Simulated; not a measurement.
# TaO3: structure types compared, part 3 of 3

Which of 2 starting structures gives the lowest energy for TaO3? Each is relaxed alike.

DFT r2SCAN, scalar-relativistic, plane waves, PAW. Earlier steps stand in the parts before.

### Step 8. Relaxing cell and atoms (candidate B)

Contents of input.yaml:

```yaml
crystal:
  lattice:
    - [-3.9214934478, 3.9214934478, 3.9214934478]
    - [3.9214934478, -3.9214934478, 3.9214934478]
    - [3.9214934478, 3.9214934478, -3.9214934478]
  atoms:
    - { symbol: Ta, position: [0.5, 0.0, 0.0] }
    - { symbol: Ta, position: [0.0, 0.5, 0.0] }
    - { symbol: Ta, position: [0.5, 0.5, 0.5] }
    - { symbol: Ta, position: [0.0, 0.0, 0.5] }
    - { symbol: O, position: [0.9919148547, 0.7459946648, 0.2459201899] }
    - { symbol: O, position: [0.2540053352, 0.7540798101, 0.0080851453] }
    - { symbol: O, position: [0.499925525, 0.2540053352, 0.2459201899] }
    - { symbol: O, position: [0.7540798101, 0.0080851453, 0.2540053352] }
    - { symbol: O, position: [0.7459946648, 0.7540798101, 0.500074475] }
    - { symbol: O, position: [0.2459201899, 0.499925525, 0.2540053352] }
    - { symbol: O, position: [0.7540798101, 0.500074475, 0.7459946648] }
    - { symbol: O, position: [0.2540053352, 0.2459201899, 0.499925525] }
    - { symbol: O, position: [0.2459201899, 0.9919148547, 0.7459946648] }
    - { symbol: O, position: [0.500074475, 0.7459946648, 0.7540798101] }
    - { symbol: O, position: [0.7459946648, 0.2459201899, 0.9919148547] }
    - { symbol: O, position: [0.0080851453, 0.2540053352, 0.7540798101] }
basis:
  ecutwfc: 500
kpoints:
  mp_grid: { grid: [8, 8, 8] }
hamiltonian:
  xc: r2scan
scf:
  occupations: { method: gaussian, width: 0.1 }
output:
  forces: true
  stress: true
  eigenvalues: true
  write_density: true
  write_potential: true
  elf: true
  volumetric_format: npy
relax:
  adjacent_minimum: "off"
  f_tol: 0.01
  max_steps: 80
  cell: { stress_tol: 0.05 }
```

On the command line:

```console
$ dft run input.yaml --threads 1 --pin off --max-ram 3072MiB --backend cpu --events-out ev --progress --plain --runs-dir out
```

Log:

```text
Warning: RAYON_NUM_THREADS=1 ignored (pool sized by the plan → 1); use --threads N
Engine: dft, aarch64-unknown-linux-gnu
Pseudopotentials: kind: paw
Pseudopotential: Ta, paw, valence charge 13, recommended cutoff 500 eV (meta_gga), Ta.paw
Pseudopotential: O, paw, valence charge 6, recommended cutoff 500 eV (meta_gga), O.paw
Functional definition: r2SCAN
  parameter k0 = 0.174
  parameter k1 = 0.065
  parameter a1 = 4.9479
  exchange = r2scan_x(k0 = k0, k1 = k1, a1 = a1)
  correlation = r2scan_c
Crystal: 16 atoms, lattice volume = 241.221 Å³
Basis set: ecut = 500 eV, 6099 PW (Γ), exchange–correlation on 200×200×200 points (64 copies of the dense FFT grid, shifted against one another)
Bands: 78, of which v1, the nominal top of the filled ones, is band 62 counted from 1 (61 counted from 0)
Symmetry: 24 space group operations
Space group: Im-3 (ITA 204), of the structure as read, at distance tolerance 6.2e-5 Å
k-points: 35 of 512
Non-local potential: Ta, projectors of the file, l = 0: 3, l = 1: 2, l = 2: 2, l = 3: 1
Non-local potential: O, projectors of the file, l = 0: 2, l = 1: 2, l = 2: 1
PAW form: soft (Blöchl's): semilocal exchange-correlation on the pseudo side does not see the compensation charge
PAW frozen core: Ta, regenerated for the run's functional (the file was generated under x = pbe(κ = 0.804, μ = 0.2195149727645171), c = pbe(β = 0.06672455060314922))
PAW frozen core: O, regenerated for the run's functional (the file was generated under x = pbe(κ = 0.804, μ = 0.2195149727645171), c = pbe(β = 0.06672455060314922))
PAW one-centre angular grid: Ta, 590 points (default); XC on 160 Gauss nodes
PAW one-centre angular grid: O, 302 points (default); XC on 160 Gauss nodes
Initial density: superposition of atomic densities (neutral atoms: chi_scale 0, normalization atom), corrected by the library's trained network
Initial wavefunctions: pseudopotential atomic-orbital guess
Functional: x = r2scan, c = r2scan; τ floored in thin density (d = 2e-4 eV/Å³)
SCF iter   1: F=—  HF=-46606.937944 eV  |F-HF|=—  |Δ(HF+E_count)|=         —  Δρ=7.07e-3  dr2=9.60e-2  dr2_τ=7.55e-1  ethr=1.77e-3  ⟨swp⟩=5.0  Hψ=10174  notcnv=0  defer=234
preconditioner: auto → LDOS  [metal: Δε(μ)=0.030 eV  Ē_g=11.952 eV  σ=0.100 eV  W_gap=0.17  n_scr=54 (ndim 8)  ℏωp=22.9 eV  f_vac=0.205  D(μ)=10.69/eV (n_scr^D=86)  β→1.0]
SCF iter   2: F=—  HF=-46607.094531 eV  |F-HF|=—  |Δ(HF+E_count)|=   1.57e-1  Δρ=4.67e-3  dr2=6.04e-2  dr2_τ=1.19e-2  ethr=7.74e-5  ⟨swp⟩=2.0  Hψ=5646  notcnv=0  defer=234
SCF iter   3: F=—  HF=-46607.079295 eV  |F-HF|=—  |Δ(HF+E_count)|=   1.52e-2  Δρ=1.64e-3  dr2=7.54e-3  dr2_τ=7.54e-4  ethr=4.87e-5  ⟨swp⟩=2.0  Hψ=4848  notcnv=0  defer=234
SCF iter   4: F=—  HF=-46607.077924 eV  |F-HF|=—  |Δ(HF+E_count)|=   1.37e-3  Δρ=3.51e-4  dr2=3.64e-4  dr2_τ=1.75e-5  ethr=6.08e-6  ⟨swp⟩=2.5  Hψ=3951  notcnv=0  defer=234
SCF iter   5: F=—  HF=-46607.077861 eV  |F-HF|=—  |Δ(HF+E_count)|=   6.33e-5  Δρ=4.71e-5  dr2=4.05e-6  dr2_τ=3.61e-7  ethr=2.93e-7  ⟨swp⟩=2.9  Hψ=5251  notcnv=0  defer=234
SCF iter   6: F=—  HF=-46607.077707 eV  |F-HF|=—  |Δ(HF+E_count)|=   1.54e-4  Δρ=1.01e-5  dr2=2.29e-7  dr2_τ=1.34e-8  ethr=3.27e-9  ⟨swp⟩=2.0  Hψ=3728  notcnv=0  defer=234
SCF iter   7: F=-46607.077707 eV  HF=-46607.077707 eV  |F-HF|=1.80e-9  |Δ(HF+E_count)|=   4.53e-8  Δρ=1.08e-6  dr2=1.81e-9  dr2_τ=3.03e-10  ethr=8.06e-11  ⟨swp⟩=15.7  Hψ=19401  notcnv=0
SCF 1 converged in 7 iterations: F = -46607.077707 eV  dr2 = 1.81e-9
relax step   1: F+E_penalty+E_count = -46607.07770726 eV  Δ(F+E_penalty+E_count) = +0.000e0 eV  max|allowed force component| = 1.958e-2 eV/Å  Δτ_max = 0.0000 Å  P = +0.022 GPa  Ω = 241.221 Å³  (7 SCF iters, dr2 threshold 1.00e-7 eV, accepted)
[... 11 lines left out ...]
relax step   2: F+E_penalty+E_count = -46607.07989076 eV  Δ(F+E_penalty+E_count) = -2.183e-3 eV  max|allowed force component| = 1.638e-2 eV/Å  Δτ_max = 0.0074 Å  P = -0.008 GPa  Ω = 241.309 Å³  energy of the carried Pulay correction = -3.788e-5 eV  (5 SCF iters, dr2 threshold 2.40e-8 eV, accepted)
[... 11 lines left out ...]
relax step   3: F+E_penalty+E_count = -46607.08487859 eV  Δ(F+E_penalty+E_count) = -4.988e-3 eV  max|allowed force component| = 2.196e-3 eV/Å  Δτ_max = 0.0323 Å  P = +0.132 GPa  Ω = 241.266 Å³  energy of the carried Pulay correction = -1.954e-5 eV  (7 SCF iters, dr2 threshold 1.68e-8 eV, accepted)
[... 10 lines left out ...]
relax step   4: F+E_penalty+E_count = -46607.08445581 eV  Δ(F+E_penalty+E_count) = +4.228e-4 eV  max|allowed force component| = 1.021e-3 eV/Å  Δτ_max = 0.0068 Å  P = -0.308 GPa  Ω = 241.788 Å³  energy of the carried Pulay correction = -2.418e-4 eV  (6 SCF iters, dr2 threshold 4.33e-8 eV, rejected (line search))
[... 11 lines left out ...]
relax step   5: F+E_penalty+E_count = -46607.08496232 eV  Δ(F+E_penalty+E_count) = -8.373e-5 eV  max|allowed force component| = 9.681e-4 eV/Å  Δτ_max = 0.0033 Å  P = +0.004 GPa  Ω = 241.418 Å³  energy of the carried Pulay correction = -8.429e-5 eV  (7 SCF iters, accepted)
[... 9 lines left out ...]
relax step   6: F+E_penalty+E_count = -46607.08500692 eV  Δ(F+E_penalty+E_count) = -4.459e-5 eV  max|allowed force component| = 9.679e-4 eV/Å  Δτ_max = 0.0000 Å  P = +0.004 GPa  Ω = 241.418 Å³  stress off target by 4.35e-3 GPa  SCF on the basis re-selected at this cell (its energy is not comparable with the rows above)  (4 SCF iters)
basis re-selected at this cell: Δ(F+E_penalty+E_count) = -4.459e-5 eV, ΔP = -0.000 GPa vs the last step (what re-selecting the basis moved, of the pressure what is left beyond the Pulay correction that the steps carried, after the strain that the cell walked since its last selection, with what the two solves' SCF thresholds leave and, on support functions, any second-order correction that the steps lacked; it is no measure of the basis error at this ecutwfc). This SCF's stress stands 4.35e-3 GPa from its target on what of the cell is left free (relax.cell.stress_tol is 5.00e-2 GPa) and its largest allowed force component is 9.68e-4 eV/Å (relax.f_tol is 1.00e-2 eV/Å): within both
SCF converged after 4 iterations
Free energy (F): -46607.085007 eV
Harris-Foulkes:  -46607.085007 eV  (|F-HF|=7.28e-12)
Internal energy: -46607.031554 eV  (E = F + TS)
E sigma→0 (E₀):  -46607.058280 eV
Entropy (-TS):   -0.053453 eV (-3.341 meV/atom)
Fermi energy:    3.853754 eV
--- Per-component energies (eV) ---
  E_band       = -1479.936611
  E_kinetic    = 3545.388891
  E_local      = -10199.881084  (includes V_loc(G=0)·N_el)
  E_nonlocal   = 628.622886
  E_hartree    = 3737.629390
  E_xc         = -1682.601978
  E_vxc        = -2135.650681  (∫ρ·V_xc dr)
  E_paw        = -35609.088872  (= ΣΔE_a)
  E_vpaw       = -921.158451  (= ΣTr[D̂ρ^β])
  E_aug_tail   = 0.011531  (compensation charges beyond the density's cutoff)
  E_vtau       = 127.471478  (kinetic-family band-sum trace: ∫τ·v_τ [+ j·A + Jᵃ·Aᵃ] dr)
  E_ewald      = -7023.703907
  E_core_change = -3.408412  (= ΣΔE_core)
  E_smearing   = -0.053453  (= −TS)
  E_closure    = 0.000000  (closes the sum)
  Σ components = -46607.085007   (vs F -46607.085007, Δ=0.00e0)
--- Forces (eV/Å), atoms counted from 1 ---
  atom   1  Ta    -0.00000000     0.00000000     0.00000000
  atom   2  Ta    -0.00000000     0.00000000     0.00000000
  atom   3  Ta     0.00000000     0.00000000     0.00000000
  atom   4  Ta     0.00000000     0.00000000     0.00000000
  atom   5  O     -0.00000000     0.00096792     0.00060192
  atom   6  O     -0.00096792    -0.00060192     0.00000000
  atom   7  O     -0.00000000     0.00096792    -0.00060192
  atom   8  O     -0.00060192     0.00000000    -0.00096792
  atom   9  O     -0.00096792     0.00060192    -0.00000000
  atom  10  O     -0.00060192     0.00000000     0.00096792
  atom  11  O      0.00060192     0.00000000    -0.00096792
  atom  12  O      0.00096792    -0.00060192     0.00000000
  atom  13  O      0.00060192    -0.00000000     0.00096792
  atom  14  O      0.00000000    -0.00096792     0.00060192
  atom  15  O      0.00096792     0.00060192     0.00000000
  atom  16  O      0.00000000    -0.00096792    -0.00060192
  max |Σ_I F_I| component: 1.40e-19 eV/Å
--- Stress (GPa, compression-positive) ---
        0.004351      -0.000000       0.000000
       -0.000000       0.004351       0.000000
        0.000000      -0.000000       0.004351
  P = ⅓ Tr σ = 0.0044 GPa (0.044 kbar)
--- Band table (eV; the first three rows and the last of 35) ---
  k-point 0: bands = ["-64.8405", "-64.8393", "-64.8393", "-64.8393", "-30.8099", "-30.8099", "-30.8099", "-30.8099", "-30.8099", "-30.8099", "-30.6899", "-30.6899", "-30.6899", "-30.6809", "-30.6809", "-30.6809", "-14.5708", "-14.1044", "-14.1044", "-14.1044", "-13.9212", "-13.9212", "-12.7857", "-12.7857", "-12.7857", "-12.7857", "-12.7857", "-12.7857", "-1.6620", "-1.6620", "-1.6620", "-1.4892", "-1.4892", "-1.4892", "-0.2752", "-0.2752", "-0.2752", "1.6306", "1.6306", "1.6306", "1.6306", "1.6306", "1.6306", "1.6408", "1.6408", "1.6408", "2.4815", "2.4817", "2.4817", "2.5677", "2.5677", "2.5677", "2.5678", "2.5678", "2.5678", "3.1998", "3.1998", "3.1998", "3.3986", "3.3986", "3.3986", "4.2151", "4.2151", "4.2151", "7.4200", "7.4200", "7.4200", "10.1633", "10.1633", "10.1633", "10.1633", "10.1633", "10.1633", "11.2934", "11.6658", "11.6658", "11.6659", "12.0263"]
[... 3 lines left out ...]
--- Relaxed structure (5 steps of the walk, 4 accepted, 1 SCFs on fresh bases) ---
  F+E_penalty+E_count = -46607.08500692 eV   max|allowed force component| = 9.679e-4 eV/Å   (the final SCF, on the basis selected at the relaxed cell)
  cell:  # Å, volume = 241.4183 Å³
    - [-3.9225642542017867, 3.9225642542017867, 3.9225642542017867]
    - [3.9225642542017867, -3.9225642542017867, 3.9225642542017867]
    - [3.9225642542017867, 3.9225642542017867, -3.9225642542017867]
  atoms:
    - { symbol: Ta, position: [0.49999999999999994, 0.0, 0.0] }
    - { symbol: Ta, position: [0.0, 0.49999999999999994, 0.0] }
    - { symbol: Ta, position: [0.49999999999999994, 0.49999999999999994, 0.49999999999999994] }
    - { symbol: Ta, position: [0.0, 0.0, 0.49999999999999994] }
    - { symbol: O, position: [0.9996716642826903, 0.7498387090024361, 0.24983295528025418] }
    - { symbol: O, position: [0.2501612909975639, 0.7501670447197457, 0.00032833571730972455] }
    - { symbol: O, position: [0.49999424627781813, 0.25016129099756396, 0.24983295528025418] }
    - { symbol: O, position: [0.7501670447197457, 0.00032833571730972455, 0.2501612909975639] }
    - { symbol: O, position: [0.749838709002436, 0.7501670447197457, 0.5000057537221818] }
    - { symbol: O, position: [0.24983295528025418, 0.49999424627781813, 0.25016129099756396] }
    - { symbol: O, position: [0.7501670447197457, 0.5000057537221818, 0.749838709002436] }
    - { symbol: O, position: [0.25016129099756396, 0.24983295528025418, 0.49999424627781813] }
    - { symbol: O, position: [0.24983295528025418, 0.9996716642826903, 0.7498387090024361] }
    - { symbol: O, position: [0.5000057537221818, 0.7498387090024359, 0.7501670447197457] }
    - { symbol: O, position: [0.7498387090024361, 0.24983295528025418, 0.9996716642826903] }
    - { symbol: O, position: [0.00032833571730972455, 0.2501612909975639, 0.7501670447197457] }
```

It took 10 min on 1 thread of Arm Neoverse V2, shared host; peak memory 1.3 GiB.

Step by step:

```
step  energy from step 1 (eV/cell)  largest force component (eV/Å)  pressure (GPa)  volume (Å³)
   1                        0.0000                          0.0196            0.02       241.22
   2                       -0.0022                          0.0164           -0.01       241.31
   3                       -0.0072                          0.0022            0.13       241.27
   4                       -0.0067                          0.0010           -0.31       241.79
   5                       -0.0073                          0.0010            0.00       241.42
   6                       -0.0073                          0.0010            0.00       241.42
```

Step 1 is the start. Step 6 repeats the geometry before it on a plane-wave basis chosen anew for that cell, so its energy need not be comparable with the rows above. Step 4 was tried and not accepted.

Lengths and angles in the start's conventional setting:

|  | before | after | change |
| --- | --- | --- | --- |
| a (Å) | 7.843 | 7.845 | 0.0 % |
| b (Å) | 7.843 | 7.845 | 0.0 % |
| c (Å) | 7.843 | 7.845 | 0.0 % |
| volume (Å³/atom) | 15.08 | 15.09 | +0.1 % |
| shortest distance (Å) | 1.961 | 1.961 | 0.0 % |
| space group (0.01 Å) | Im-3 | Pm-3m | changed |

Forces and stress were held to the start's 24 operations: a distortion of lower symmetry was not tested.

Density in a lattice plane of the grid's cell (edges 6.79 and 6.79 Å, at 0.000 of the third edge), which holds Ta and O.

Ten even steps from '0' (0.00 e/Å³) to '9' (7.25 e/Å³):
```
000000000256552000000000
000000000134320000000000
000000121100000000000000
000013773100000000000000
000037973000000000000000
000137731000000000000000
000112100000000000000000
343100000000000000000002
565200000000000000000025
454100000000000000000145
552000000000000000000256
320000000000000000000134
000000000000000000121100
000000000000000013773100
000000000000000037973000
000000000000000137731000
000000000000000112100000
000000000002343100000000
000000000025565200000000
000000000145454100000000
```
Columns run along the first of these edges and rows up along the second, over one cell in 24 and 20 even steps from the bottom left corner. Atoms in the plane (fractional): Ta at (0.50, 0.00), Ta at (1.00, 0.50), O at (0.75, 0.25), O at (0.25, 0.75).

ELF in the same plane.

Ten even steps from ' ' (0.00) to '@' (0.83):
```
            ......**%%**++%%##::                
      ..::++**++----##%%%%**::                  
    ..==##@@@@@@%%==::::::                      
    ::##@@@@%%%%@@%%--..                        
  ..==%%@@##==##@@%%==..                        
  ..--%%@@%%%%@@@@##::                          
::::::==%%@@@@@@##==..                          
%%%%##----++**++::..                        ::**
++**%%**......                            ::##%%
  --%%++..                              ..++%%--
++%%##::                            ......**%%**
%%**::                        ..::++**++----##%%
::                          ..==##@@@@@@%%==::::
                            ::##@@@@%%%%@@%%--..
                          ..==%%@@##==##@@%%==..
                          ..--%%@@%%%%@@@@##::  
                        ::::::==%%@@@@@@##==..  
                    ::**%%%%##----++**++::..    
                  ::##%%++**%%**......          
                ..++%%--  --%%++..              
```
Columns run along the first of these edges and rows up along the second, over one cell in 24 and 20 even steps from the bottom left corner. Atoms in the plane (fractional): Ta at (0.50, 0.00), Ta at (1.00, 0.50), O at (0.75, 0.25), O at (0.25, 0.75).

Both are smooth fields of the valence electrons: close to the nuclei they are not physical.

The highest ELF values outside the cores: 0.83 in the shell around O, 0.6 Å from O.

### Step 9. What came out

What follows sums up all 3 parts. Changes of volume or cell count from the first structure of part 1.

Formation energies count from the elements, computed with the same settings in runs not shown here.

```
candidate                                                             start  space group at the end  atoms  volume (Å³/atom)  energy above the lowest (meV/atom)  gap on the mesh (eV)  formation energy (eV/atom)
        A  structure listed in a database for this formula (Pm-3m, No. 221)                   Pm-3m      4             15.09                                 0.0                  0.00                      -2.375
        B   structure listed in a database for this formula (Im-3, No. 204)                   Pm-3m     16             15.09                                 0.5                  0.00                      -2.374
```

A and B end within 0.5 meV/atom of each other in the same space group, most likely the same structure. Other structures, not tried here, may lie lower. Candidate B ended in another space group than at the start: Im-3 to Pm-3m. With -2.37 eV/atom the lowest lies under the elements, which doesn't yet make it stable against other compounds of them. The runs treat Ta without spin-orbit coupling. Spin polarisation is off in the runs that give these values; a magnetic solution could lie lower.
